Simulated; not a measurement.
# Al3Au: a listed cell, distorted in several ways, part 2 of 2

A set of self-consistent runs on Al3Au under further strains and shifts, swapped elements, distortions that keep the symmetry, other functionals, to map its energy surface near the listed cell.

DFT PBEsol, scalar-relativistic, plane waves, PAW. The steps go on from the part before.

## (6) One element swapped, cell strained: Al → B

Input file input.yaml:

```yaml
crystal:
  lattice:
    - [-1.8472793114, 1.8472793114, 3.4890602633]
    - [1.8472793114, -1.8472793114, 3.4890602633]
    - [1.8472793114, 1.8472793114, -3.4890602633]
  atoms:
    - { symbol: B, position: [0.75, 0.25, 0.5] }
    - { symbol: B, position: [0.25, 0.75, 0.5] }
    - { symbol: B, position: [0.5, 0.5, 0.0] }
    - { symbol: Au, position: [0.0, 0.0, 0.0] }
basis:
  ecutwfc: 420
kpoints:
  mp_grid: { grid: [16, 16, 16] }
hamiltonian:
  xc: pbesol
scf:
  occupations: { method: gaussian, width: 0.1 }
output:
  forces: true
  stress: true
  eigenvalues: true
  populations: true
```

On the command line:

```
dft run input.yaml --threads 1 --pin off --max-ram 1331MiB --backend cpu --events-out ev --progress --plain --runs-dir out
```

Log, cut to the lines that bear on the results:

```text
Warning: RAYON_NUM_THREADS=1 ignored (pool sized by the plan → 1); use --threads N
[...]
Pseudopotentials: kind: paw
Pseudopotential: B, paw, valence charge 3, recommended cutoff 420 eV (normal), B.paw
Pseudopotential: Au, paw, valence charge 19, recommended cutoff 420 eV (normal), Au.paw
Functional definition: PBEsol
[...]
Crystal: 4 atoms, lattice volume = 47.625 Å³
Basis set: ecut = 420 eV, 935 PW (Γ), exchange–correlation on 60×60×60 points (8 copies of the dense FFT grid, shifted against one another)
Bands: 18, of which v1, the nominal top of the filled ones, is band 14 counted from 1 (13 counted from 0)
Symmetry: 16 space group operations
Space group: I4/mmm (ITA 139), of the structure as read, at distance tolerance 3.6e-5 Å
k-points: 349 of 4096
[...]
SCF iter   1: F=—  HF=-13457.096646 eV  |F-HF|=—  |Δ(HF+E_count)|=         —  Δρ=5.90e-3  dr2=1.87e-2  ethr=1.77e-3  ⟨swp⟩=4.1  Hψ=25479  notcnv=0
[...]
E sigma→0 (E₀):  -13457.088601 eV
Entropy (-TS):   -0.008058 eV (-2.014 meV/atom)
Fermi energy:    11.928548 eV
[...]
--- Forces (eV/Å), atoms counted from 1 ---
  atom   1  B      0.00000000     0.00000000     0.00000000
  atom   2  B      0.00000000    -0.00000000     0.00000000
  atom   3  B     -0.00000000     0.00000000     0.00000000
  atom   4  Au     0.00000000    -0.00000000    -0.00000000
[...]
--- Stress (GPa, compression-positive) ---
      -21.971370      -0.000000       0.000000
       -0.000000     -21.971370       0.000000
        0.000000       0.000000     -24.921414
  P = ⅓ Tr σ = -22.9547 GPa (-229.547 kbar)
--- Band table (eV; the first three rows and the last of 349) ---
  k-point 0: bands = ["-94.6693", "-46.0582", "-46.0268", "-46.0268", "-0.5629", "5.5931", "5.8323", "5.8323", "5.9709", "7.0913", "9.2244", "10.4024", "11.8658", "11.8658", "12.4438", "13.1363", "13.1363", "14.7534"]
[...]
--- Löwdin populations: 4 sites ---
  site symbol       q [e]
     0      B      3.3299
     1      B      3.3299
     2      B      3.2965
     3     Au     17.9231
  spilling = 0.004309 (of n_electrons = 28.000000)
```

Run time: 30 s. Hardware: 1 thread of an x86-64 CPU, shared host; peak memory 0.52 GiB.

Site by site:

| atom | Löwdin electrons |
| --- | --- |
| B1 | 3.33 |
| B2 | 3.33 |
| B3 | 3.30 |
| Au4 | 17.92 |

## (7) A distortion that keeps the symmetry

Against the listed cell: strain xx, yy, zz, yz, xz, xy = +6.6, +6.6, -2.4, +0.0, +0.0, +0.0 %.

Input file input.yaml:

```yaml
crystal:
  lattice:
    - [-2.1597948579, 2.1597948579, 3.960823674]
    - [2.1597948579, -2.1597948579, 3.960823674]
    - [2.1597948579, 2.1597948579, -3.960823674]
  atoms:
    - { symbol: Al, position: [0.75, 0.25, 0.5] }
    - { symbol: Al, position: [0.25, 0.75, 0.5] }
    - { symbol: Al, position: [0.5, 0.5, 0.0] }
    - { symbol: Au, position: [0.0, 0.0, 0.0] }
basis:
  ecutwfc: 420
kpoints:
  mp_grid: { grid: [12, 12, 12] }
hamiltonian:
  xc: pbesol
scf:
  occupations: { method: gaussian, width: 0.1 }
output:
  forces: true
  stress: true
  eigenvalues: true
  populations: true
```

On the command line:

```
dft run input.yaml --threads 1 --pin off --max-ram 1331MiB --backend cpu --events-out ev --progress --plain --runs-dir out
```

Log, cut to the lines that bear on the results:

```text
Warning: RAYON_NUM_THREADS=1 ignored (pool sized by the plan → 1); use --threads N
[...]
Pseudopotentials: kind: paw
Pseudopotential: Al, paw, valence charge 3, recommended cutoff 420 eV (normal), Al.paw
Pseudopotential: Au, paw, valence charge 19, recommended cutoff 420 eV (normal), Au.paw
Functional definition: PBEsol
[...]
Crystal: 4 atoms, lattice volume = 73.904 Å³
Basis set: ecut = 420 eV, 1445 PW (Γ), exchange–correlation on 72×72×72 points (8 copies of the dense FFT grid, shifted against one another)
Bands: 18, of which v1, the nominal top of the filled ones, is band 14 counted from 1 (13 counted from 0)
Symmetry: 16 space group operations
Space group: I4/mmm (ITA 139), of the structure as read, at distance tolerance 4.2e-5 Å
k-points: 163 of 1728
[...]
SCF iter   1: F=—  HF=-14580.875797 eV  |F-HF|=—  |Δ(HF+E_count)|=         —  Δρ=2.42e-3  dr2=8.86e-3  ethr=1.77e-3  ⟨swp⟩=6.0  Hψ=15176  notcnv=0
[...]
E sigma→0 (E₀):  -14580.869477 eV
Entropy (-TS):   -0.009460 eV (-2.365 meV/atom)
Fermi energy:    9.903210 eV
[...]
--- Forces (eV/Å), atoms counted from 1 ---
  atom   1  Al     0.00000000    -0.00000000     0.00000000
  atom   2  Al    -0.00000000     0.00000000    -0.00000000
  atom   3  Al     0.00000000    -0.00000000    -0.00000000
  atom   4  Au     0.00000000    -0.00000000    -0.00000000
[...]
--- Stress (GPa, compression-positive) ---
      -10.732105      -0.000000       0.000000
       -0.000000     -10.732105       0.000000
        0.000000       0.000000      -6.020558
  P = ⅓ Tr σ = -9.1616 GPa (-91.616 kbar)
--- Band table (eV; the first three rows and the last of 163) ---
  k-point 0: bands = ["-96.2987", "-47.6685", "-47.6685", "-47.6613", "-0.4138", "4.5241", "4.6448", "4.6448", "4.7729", "5.1816", "8.4471", "9.9587", "10.0009", "10.0009", "10.8311", "10.8311", "10.9400", "11.1665"]
[...]
--- Löwdin populations: 4 sites ---
  site symbol       q [e]
     0     Al      3.0914
     1     Al      3.0914
     2     Al      3.1762
     3     Au     18.4277
  spilling = 0.007623 (of n_electrons = 28.000000)
```

Wall time 26 s (1 thread of an x86-64 CPU, shared host); peak memory 0.48 GiB.

By site:

| atom | Löwdin electrons |
| --- | --- |
| Al1 | 3.09 |
| Al2 | 3.09 |
| Al3 | 3.18 |
| Au4 | 18.43 |

The Löwdin counts miss 0.21 of the 28 electrons, which the atomic orbitals do not span, so they are no charges.

## (8) Another functional, on a distorted cell: PBE

Against the listed cell: strain xx, yy, zz, yz, xz, xy = +0.2, +0.2, -5.8, +0.0, +0.0, +0.0 %.

Input file input.yaml:

```yaml
crystal:
  lattice:
    - [-2.0295254393, 2.0295254393, 3.821601162]
    - [2.0295254393, -2.0295254393, 3.821601162]
    - [2.0295254393, 2.0295254393, -3.821601162]
  atoms:
    - { symbol: Al, position: [0.75, 0.25, 0.5] }
    - { symbol: Al, position: [0.25, 0.75, 0.5] }
    - { symbol: Al, position: [0.5, 0.5, 0.0] }
    - { symbol: Au, position: [0.0, 0.0, 0.0] }
basis:
  ecutwfc: 420
kpoints:
  mp_grid: { grid: [14, 14, 14] }
hamiltonian:
  xc: pbe
scf:
  occupations: { method: gaussian, width: 0.1 }
output:
  forces: true
  stress: true
  eigenvalues: true
```

On the command line:

```
dft run input.yaml --threads 1 --pin off --max-ram 1331MiB --backend cpu --events-out ev --progress --plain --runs-dir out
```

Log, cut to the lines that bear on the results:

```text
Warning: RAYON_NUM_THREADS=1 ignored (pool sized by the plan → 1); use --threads N
[...]
Pseudopotentials: kind: paw
Pseudopotential: Al, paw, valence charge 3, recommended cutoff 420 eV (normal), Al.paw
Pseudopotential: Au, paw, valence charge 19, recommended cutoff 420 eV (normal), Au.paw
Functional definition: PBE
[...]
Crystal: 4 atoms, lattice volume = 62.964 Å³
Basis set: ecut = 420 eV, 1225 PW (Γ), exchange–correlation on 64×64×64 points (8 copies of the dense FFT grid, shifted against one another)
Bands: 18, of which v1, the nominal top of the filled ones, is band 14 counted from 1 (13 counted from 0)
Symmetry: 16 space group operations
Space group: I4/mmm (ITA 139), of the structure as read, at distance tolerance 4.0e-5 Å
k-points: 244 of 2744
[...]
SCF iter   1: F=—  HF=-14762.177506 eV  |F-HF|=—  |Δ(HF+E_count)|=         —  Δρ=3.74e-3  dr2=1.23e-2  ethr=1.77e-3  ⟨swp⟩=6.1  Hψ=23267  notcnv=0
[...]
SCF converged after 6 iterations
Free energy (F): -14762.175716 eV
[...]
E sigma→0 (E₀):  -14762.171312 eV
Entropy (-TS):   -0.008808 eV (-2.202 meV/atom)
Fermi energy:    12.449614 eV
[...]
--- Forces (eV/Å), atoms counted from 1 ---
  atom   1  Al    -0.00000000     0.00000000     0.00000000
  atom   2  Al    -0.00000000    -0.00000000     0.00000000
  atom   3  Al    -0.00000000     0.00000000    -0.00000000
  atom   4  Au    -0.00000000     0.00000000    -0.00000000
[...]
--- Stress (GPa, compression-positive) ---
        4.409415       0.000000       0.000000
        0.000000       4.409415      -0.000000
        0.000000       0.000000      11.457676
  P = ⅓ Tr σ = 6.7588 GPa (67.588 kbar)
--- Band table (eV; the first three rows and the last of 244) ---
  k-point 0: bands = ["-94.4278", "-45.8473", "-45.8473", "-45.8409", "0.7877", "6.0605", "6.2809", "6.2809", "6.3310", "6.9130", "10.2854", "12.2566", "12.2566", "13.1362", "13.1741", "13.3989", "13.3989", "13.7930"]
[...]
```

Run time: 22 s. Hardware: 1 thread of an x86-64 CPU, shared host; peak memory 0.52 GiB.

## (9) A change within the space group

Against the listed cell: strain xx, yy, zz, yz, xz, xy = +3.1, +3.1, +1.6, +0.0, +0.0, +0.0 %.

input.yaml: that of step 8 with these lines changed.

```diff
@@ -2,5 +2,5 @@
   lattice:
-    - [-2.0295254393, 2.0295254393, 3.821601162]
-    - [2.0295254393, -2.0295254393, 3.821601162]
-    - [2.0295254393, 2.0295254393, -3.821601162]
+    - [-2.0887461762, 2.0887461762, 4.122763146]
+    - [2.0887461762, -2.0887461762, 4.122763146]
+    - [2.0887461762, 2.0887461762, -4.122763146]
   atoms:
@@ -15,3 +15,3 @@
 hamiltonian:
-  xc: pbe
+  xc: pbesol
 scf:
@@ -22 +22,2 @@
   eigenvalues: true
+  populations: true
```

On the command line:

```
dft run input.yaml --threads 1 --pin off --max-ram 1331MiB --backend cpu --events-out ev --progress --plain --runs-dir out
```

Log, cut to the lines that bear on the results:

```text
Warning: RAYON_NUM_THREADS=1 ignored (pool sized by the plan → 1); use --threads N
[...]
Pseudopotentials: kind: paw
Pseudopotential: Al, paw, valence charge 3, recommended cutoff 420 eV (normal), Al.paw
Pseudopotential: Au, paw, valence charge 19, recommended cutoff 420 eV (normal), Au.paw
Functional definition: PBEsol
[...]
Crystal: 4 atoms, lattice volume = 71.948 Å³
Basis set: ecut = 420 eV, 1401 PW (Γ), exchange–correlation on 72×72×72 points (8 copies of the dense FFT grid, shifted against one another)
Bands: 18, of which v1, the nominal top of the filled ones, is band 14 counted from 1 (13 counted from 0)
Symmetry: 16 space group operations
Space group: I4/mmm (ITA 139), of the structure as read, at distance tolerance 4.2e-5 Å
k-points: 244 of 2744
[...]
SCF iter   1: F=—  HF=-14581.062091 eV  |F-HF|=—  |Δ(HF+E_count)|=         —  Δρ=2.12e-3  dr2=4.94e-3  ethr=1.77e-3  ⟨swp⟩=5.9  Hψ=22557  notcnv=0
[...]
E sigma→0 (E₀):  -14581.057406 eV
Entropy (-TS):   -0.008552 eV (-2.138 meV/atom)
Fermi energy:    10.337851 eV
[...]
--- Forces (eV/Å), atoms counted from 1 ---
  atom   1  Al     0.00000000     0.00000000     0.00000000
  atom   2  Al    -0.00000000     0.00000000     0.00000000
  atom   3  Al     0.00000000     0.00000000     0.00000000
  atom   4  Au     0.00000000     0.00000000     0.00000000
[...]
--- Stress (GPa, compression-positive) ---
       -8.917164      -0.000000       0.000000
       -0.000000      -8.917164      -0.000000
        0.000000       0.000000      -7.616243
  P = ⅓ Tr σ = -8.4835 GPa (-84.835 kbar)
--- Band table (eV; the first three rows and the last of 244) ---
  k-point 0: bands = ["-96.0289", "-47.3975", "-47.3975", "-47.3950", "-0.2438", "4.7634", "4.8332", "4.9724", "4.9724", "5.4403", "8.1066", "10.4806", "10.4806", "10.7039", "10.7539", "11.1501", "11.1501", "11.3585"]
[...]
--- Löwdin populations: 4 sites ---
  site symbol       q [e]
     0     Al      3.0950
     1     Al      3.0950
     2     Al      3.1790
     3     Au     18.4171
  spilling = 0.007639 (of n_electrons = 28.000000)
```

It took 37 s on 1 thread of an x86-64 CPU, shared host; peak memory 0.54 GiB.

Per atom:

| atom | Löwdin electrons |
| --- | --- |
| Al1 | 3.09 |
| Al2 | 3.09 |
| Al3 | 3.18 |
| Au4 | 18.42 |

The Löwdin counts miss 0.21 of the 28 electrons, which the atomic orbitals do not span, so they are no charges.

## (10) Results

What follows sums up all 2 parts.

| step | case | energy (meV/atom) | pressure (GPa) | largest force (eV/Å) | gap on the mesh (eV) |
| --- | --- | --- | --- | --- | --- |
| 2 | functional and cell changed: r2SCAN | n/a | -4.0 | 0.00 | 0.00 |
| 3 | a change within the space group | +0.0 | 3.2 | 0.00 | 0.00 |
| 4 | a distortion that keeps the symmetry | +82.0 | -9.5 | 0.00 | 0.00 |
| 6 | one element swapped, cell strained: Al → B | n/a | -23.0 | 0.00 | 0.00 |
| 7 | a distortion that keeps the symmetry | +95.4* | -9.2 | 0.00 | 0.00 |
| 8 | another functional, on a distorted cell: PBE | n/a | 6.8 | 0.00 | 0.00 |
| 9 | a change within the space group | +48.4 | -8.5 | 0.00 | 0.00 |

Energies are counted from step 3, with the smearing taken to zero; a star marks another k mesh, which can shift energies by itself, so starred rows don't rank against the others. Other atoms or functionals have another zero of energy (n/a). A gap of 0.00 means none on the mesh at this level.

In words: The distorted cells of the listed formula and level show no gap on the mesh. Spin-orbit coupling is left out for Au.
